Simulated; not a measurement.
# C₃H₉ClSi: trial inputs and their diagnosis

3 inputs were typed for C₃H₉ClSi. Each is run as it stands; the log then has to tell whether the result can be used.

Program: an electronic-structure code, Gaussian basis. Level of theory: the settings change from run to run. These are calculated values, not measurements.

## (1) The relaxed structure

The structure was relaxed beforehand with PBE0-D4 in a triple-zeta def2 set.

SMILES `CC(C)[SiH2]Cl`, 14 atoms, charge 0, spin multiplicity 1.

Atoms are counted from 1 here; the program's logs count them from 0.

Bond lengths: C1–C2 1.526 Å, C1–H6 1.093 Å, C1–H7 1.093 Å, C1–H8 1.094 Å, C2–C3 1.526 Å, C2–Si4 1.872 Å, C2–H9 1.100 Å, C3–H10 1.093 Å, C3–H11 1.093 Å, C3–H12 1.094 Å, Si4–Cl5 2.065 Å, Si4–H13 1.485 Å, Si4–H14 1.485 Å. Angles: C2–C1–H6 112.1°, C2–C1–H7 111.0°, C2–C1–H8 110.6°, H6–C1–H7 107.7°, H6–C1–H8 107.8°, H7–C1–H8 107.5°, C1–C2–C3 111.7°, C1–C2–Si4 111.7°, C1–C2–H9 108.6°, C3–C2–Si4 111.7°, C3–C2–H9 108.6°, Si4–C2–H9 104.1°, C2–C3–H10 111.0°, C2–C3–H11 112.1°, C2–C3–H12 110.6°, H10–C3–H11 107.7°, H10–C3–H12 107.5°, H11–C3–H12 107.8° and more.

## (2) Input 1

in.yaml reads:

```yaml
crystal:
  periodic: [false, false, false]
  atoms:
    - {symbol: C, position_ang: [0.061674, 1.006956, -1.149173]}
    - {symbol: C, position_ang: [-0.437602, 0.141923, 0.029928]}
    - {symbol: C, position_ang: [0.963329, 0.261632, 1.492118]}
    - {symbol: Si, position_ang: [0.663329, 0.211632, 1.492118]}
    - {symbol: Cl, position_ang: [2.504095, -0.541156, 1.022563]}
    - {symbol: H, position_ang: [0.236720, 1.998211, -0.852131]}
    - {symbol: H, position_ang: [0.986017, 0.571906, -1.547092]}
    - {symbol: H, position_ang: [-0.617753, 1.010387, -2.000447]}
    - {symbol: H, position_ang: [-1.407879, 0.674674, 0.371427]}
    - {symbol: H, position_ang: [0.187860, -1.777548, -0.683226]}
    - {symbol: H, position_ang: [-1.163990, -1.875498, 0.430681]}
    - {symbol: H, position_ang: [-1.466788, -1.339235, -1.203259]}
    - {symbol: H, position_ang: [0.953531, 1.617203, 1.903933]}
    - {symbol: H, position_ang: [0.095347, -0.567882, 2.690739]}
basis:
  gaussian: {orbitals: pcseg-2}
hamiltonian: {xc: {name: PBE-QIDH}}
output: {forces: true}
```

Run with:

```console
$ dft run in.yaml --threads 4 --pin off --events-out ev --progress --plain --max-ram 10444MiB
```

The program printed:

```text
Functional definition: PBE-QIDH
  name "PBE-QIDH"
  cite "Brémond, Sancho-García, Pérez-Jiménez & Adamo, J. Chem. Phys. 141, 031101 (2014) doi:10.1063/1.4890314"
  cite "Perdew, Burke & Ernzerhof, Phys. Rev. Lett. 77, 3865 (1996) doi:10.1103/PhysRevLett.77.3865"
  parameter a = 3^(-1/3)
  parameter c = 1/3
  exchange = (1 - a)*pbe_x + a*exact_x
  correlation = (1 - c)*pbe_c + c*(mp2_os + mp2_ss)
1642 factors; integrals over basis functions are off by at most 1.3e-3 eV
mean field evaluation 1: about -22598.8099 eV, gradient 1.9e2 eV
mean field evaluation 2: about -22599.9940 eV, gradient 1.9e2 eV
mean field evaluation 4: about -22644.9380 eV, gradient 6.7e1 eV
mean field evaluation 8: about -22669.6539 eV, gradient 6.0e0 eV
mean field evaluation 16: about -22670.1770 eV, gradient 3.6e-1 eV
mean field evaluation 32: about -22670.1827 eV, gradient 6.5e-5 eV
mean field evaluation 64: about -22663.9776 eV, gradient 3.3e1 eV
mean field evaluation 96: about -22670.1789 eV, gradient 8.1e-1 eV
a density is far from that of the atoms, so the factors are made again for it
1758 factors; integrals over basis functions are off by at most 1.8e-3 eV
mean field evaluation 128: about -22670.1771 eV, gradient 3.6e-1 eV
mean field evaluation 160: about -22614.1598 eV, gradient 1.6e2 eV
mean field evaluation 192: about -22650.5267 eV, gradient 5.8e1 eV
mean field -22670.19340910 eV, -833.1142413755 hartree, gradient 2.2e-6 eV, S^2 0.000000; 3 other end points of the search recorded, 0 dependent functions left out; unrestricted orbitals would lower it
13 core orbitals not correlated: weight in the atoms' cores, before any rotation towards them, 0.745 or more for the frozen orbitals, at most 0.147 for the correlated occupied ones
reference -22670.19342698 eV, -833.1142420326 hartree; 16, 16 occupied and 255, 255 virtual orbitals, 1758 factors
second order -28.66176376 eV of doubles, -0.00000000 eV of singles
the calculation of the forces begins
Total energy: -22679.74734823 eV, -833.4653421627 hartree
Atom 0 at     0.061674     1.006956    -1.149173 Å, force     0.635370    -2.834553    -0.066930 eV/Å
Atom 1 at    -0.437602     0.141923     0.029928 Å, force     3.888145     2.969455     4.285613 eV/Å
Atom 2 at     0.963329     0.261632     1.492118 Å, force  6877.106123  1152.293686    -1.748323 eV/Å
Atom 3 at     0.663329     0.211632     1.492118 Å, force -6884.327882 -1148.562483     2.256987 eV/Å
Atom 4 at     2.504095    -0.541156     1.022563 Å, force     7.359198    -4.698431    -2.169667 eV/Å
Atom 5 at     0.236720     1.998211    -0.852131 Å, force     0.131157     1.377009     0.503267 eV/Å
Atom 6 at     0.986017     0.571906    -1.547092 Å, force    -0.081821     0.421944     0.282394 eV/Å
Atom 7 at    -0.617753     1.010387    -2.000447 Å, force    -0.293117    -0.026460     0.316711 eV/Å
Atom 8 at    -1.407879     0.674674     0.371427 Å, force     0.492994    -2.621260    -0.792054 eV/Å
Atom 9 at     0.187860    -1.777548    -0.683226 Å, force     0.037737     2.966419     1.542300 eV/Å
Atom 10 at    -1.163990    -1.875498     0.430681 Å, force    -1.987508    -0.073241    -3.297197 eV/Å
Atom 11 at    -1.466788    -1.339235    -1.203259 Å, force    -1.203939    -2.143979     2.489850 eV/Å
Atom 12 at     0.953531     1.617203     1.903933 Å, force    -1.639933    -0.901586     0.118448 eV/Å
Atom 13 at     0.095347    -0.567882     2.690739 Å, force    -0.116524     1.833480    -3.721399 eV/Å
Dipole moment:    -0.494822     0.407153    -0.150465 e Å
```

Run time: 50 s. Hardware: 4 threads of AMD EPYC 7B13, shared host; peak memory 1.1 GiB.

What is wrong: It ended without an error, which proves nothing about the input. One atom was put on top of another. The shortest distance is 0.30 Å (C3–Si4), against 1.09 Å in the relaxed molecule. Its coordinates are also moved off the relaxed structure. Its energy is no property of the relaxed molecule. Cure: restore the atom's position.

## (3) Input 2

in.yaml reads:

```yaml
crystal:
  periodic: [false, false, false]
  atoms:
    - {symbol: C, position_ang: [0.083721, 0.997681, -1.145274]}
    - {symbol: C, position_ang: [-0.452123, 0.169162, 0.019042]}
    - {symbol: C, position_ang: [-0.748499, -1.268388, -0.399098]}
    - {symbol: Si, position_ang: [0.689631, 0.237738, 1.500771]}
    - {symbol: Cl, position_ang: [2.516681, -0.590452, 1.010822]}
    - {symbol: H, position_ang: [0.252507, 2.040428, -0.865018]}
    - {symbol: H, position_ang: [1.032276, 0.593436, -1.508959]}
    - {symbol: H, position_ang: [-0.620870, 0.986836, -1.982337]}
    - {symbol: H, position_ang: [-1.384977, 0.629591, 0.377079]}
    - {symbol: H, position_ang: [0.162166, -1.775414, -0.729351]}
    - {symbol: H, position_ang: [-1.177528, -1.854327, 0.417575]}
    - {symbol: H, position_ang: [-1.456955, -1.288917, -1.232713]}
    - {symbol: H, position_ang: [0.944158, 1.637452, 1.925591]}
    - {symbol: H, position_ang: [0.147112, -0.543927, 2.640571]}
basis:
  gaussian: {orbitals: def2-TZVPP}
hamiltonian: {xc: {name: wB97M-V}, dispersion: rvv10}
```

Same command.

The program printed:

```text
Error: invalid value for `hamiltonian.dispersion`: this functional's text states its nonlocal part
```

Wall time 0.05 s (4 threads of AMD EPYC 7B13, shared host).

What is wrong: Refused before any calculation. The dispersion term doesn't go with the functional. To mend it, leave the dispersion key out, since this functional holds its own nonlocal correlation.

## (4) Input 3

in.yaml reads:

```yaml
crystal:
  periodic: [false, false, false]
  atoms:
    - {symbol: C, position_ang: [0.073255, 0.748261, -1.002115]}
    - {symbol: C, position_ang: [-0.395608, 0.126871, 0.014281]}
    - {symbol: C, position_ang: [-0.561375, -0.951291, -0.349211]}
    - {symbol: Si, position_ang: [0.517223, 0.208021, 1.313175]}
    - {symbol: Cl, position_ang: [2.202096, -0.442839, 0.884469]}
    - {symbol: H, position_ang: [0.189381, 1.530321, -0.756891]}
    - {symbol: H, position_ang: [0.774207, 0.445077, -1.320339]}
    - {symbol: H, position_ang: [-0.465652, 0.740127, -1.734545]}
    - {symbol: H, position_ang: [-1.038733, 0.550892, 0.282809]}
    - {symbol: H, position_ang: [0.121625, -1.331561, -0.638182]}
    - {symbol: H, position_ang: [-0.883146, -1.390745, 0.313181]}
    - {symbol: H, position_ang: [-1.092717, -0.966688, -1.078624]}
    - {symbol: H, position_ang: [0.826138, 1.228089, 1.684892]}
    - {symbol: H, position_ang: [0.128723, -0.407945, 2.310499]}
basis:
  gaussian: {orbitals: aug-pcseg-2, nuclear_model: gaussian}
hamiltonian: {xc: {name: B2GP-PLYP}}
output: {forces: true}
```

Launched as before.

The program printed:

```text
Functional definition: B2GP-PLYP
  name "B2GP-PLYP"
  cite "Karton, Tarnopolsky, Lamère, Schatz & Martin, J. Phys. Chem. A 112, 12868 (2008) doi:10.1021/jp801805p"
  cite "Becke, Phys. Rev. A 38, 3098 (1988) doi:10.1103/PhysRevA.38.3098"
  cite "Lee, Yang & Parr, Phys. Rev. B 37, 785 (1988) doi:10.1103/PhysRevB.37.785"
  parameter a = 0.65
  parameter c = 0.36
  exchange = (1 - a)*b88_x + a*exact_x
  correlation = (1 - c)*lyp_c + c*(mp2_os + mp2_ss)
2587 factors; integrals over basis functions are off by at most 9.4e-4 eV
mean field evaluation 1: about -23600.5087 eV, gradient 9.1e1 eV
mean field evaluation 2: about -23600.6883 eV, gradient 9.0e1 eV
mean field evaluation 4: about -23616.5007 eV, gradient 6.8e0 eV
mean field evaluation 8: about -23616.6099 eV, gradient 8.9e-2 eV
mean field evaluation 16: about -23616.6099 eV, gradient 2.1e-5 eV
mean field -23616.60993257 eV, -867.8944071089 hartree, gradient 4.0e-6 eV, S^2 0.000000; 0 other end points of the search recorded, 2 dependent functions left out
13 core orbitals not correlated: weight in the atoms' cores, before any rotation towards them, 1.000 or more for the frozen orbitals, at most 0.000 for the correlated occupied ones
reference -23616.61008222 eV, -867.8944126083 hartree; 16, 16 occupied and 414, 414 virtual orbitals, 2587 factors
second order -26.62223524 eV of doubles, -0.00000000 eV of singles
the calculation of the forces begins
Total energy: -23626.19408690 eV, -868.2466182842 hartree
Atom 0 at     0.073255     0.748261    -1.002115 Å, force    -7.370007    -0.994247    -0.028022 eV/Å
Atom 1 at    -0.395608     0.126871     0.014281 Å, force    11.661824     9.568615     2.706368 eV/Å
Atom 2 at    -0.561375    -0.951291    -0.349211 Å, force    -9.025593   -11.688942    -3.839284 eV/Å
Atom 3 at     0.517223     0.208021     1.313175 Å, force     0.666167    -6.001505    -0.649181 eV/Å
Atom 4 at     2.202096    -0.442839     0.884469 Å, force     6.399679    -2.907854    -1.493208 eV/Å
Atom 5 at     0.189381     1.530321    -0.756891 Å, force     3.313565    19.040119     4.210462 eV/Å
Atom 6 at     0.774207     0.445077    -1.320339 Å, force    16.932187    -7.213675    -6.861082 eV/Å
Atom 7 at    -0.465652     0.740127    -1.734545 Å, force    -6.841421     0.037919    -8.022868 eV/Å
Atom 8 at    -1.038733     0.550892     0.282809 Å, force   -17.551949    10.467854     6.769100 eV/Å
Atom 9 at     0.121625    -1.331561    -0.638182 Å, force    15.454938    -8.899855    -5.988008 eV/Å
Atom 10 at    -0.883146    -1.390745     0.313181 Å, force    -6.444233   -10.034357    10.888408 eV/Å
Atom 11 at    -1.092717    -0.966688    -1.078624 Å, force    -7.269638    -1.075341    -8.619796 eV/Å
Atom 12 at     0.826138     1.228089     1.684892 Å, force     3.141933    13.938228     4.752199 eV/Å
Atom 13 at     0.128723    -0.407945     2.310499 Å, force    -3.067451    -4.236959     6.174911 eV/Å
Dipole moment:    -0.382870     0.120243    -0.107748 e Å
```

Run time: 65 s. Hardware: 4 threads of AMD EPYC 7B13, shared host; peak memory 3 GiB.

Diagnosis: The run converged, but a converged run isn't a right one. The geometry is squeezed well below its size. The shortest distance is 0.82 Å (C2–H9), against 1.09 Å in the relaxed molecule. Its coordinates are also moved off the relaxed structure. Its energy is no property of the relaxed molecule. To mend it, use the relaxed coordinates.

## (5) Summary

| input | level | ended | cause | time |
| --- | --- | --- | --- | --- |
| 1 | PBE-QIDH/pcseg-2 | converged | one atom was put on top of another | 50 s |
| 2 | wB97M-V/def2-TZVPP | refused | the dispersion term doesn't go with the functional | 0.05 s |
| 3 | B2GP-PLYP/aug-pcseg-2 | converged | the geometry is squeezed well below its size | 65 s |

In words: 2 converged, 1 refused. A refusal costs next to no computing time. The dangerous case is the input that converges on a wrong geometry, charge, spin, basis or grid: often only a look at the input shows it.
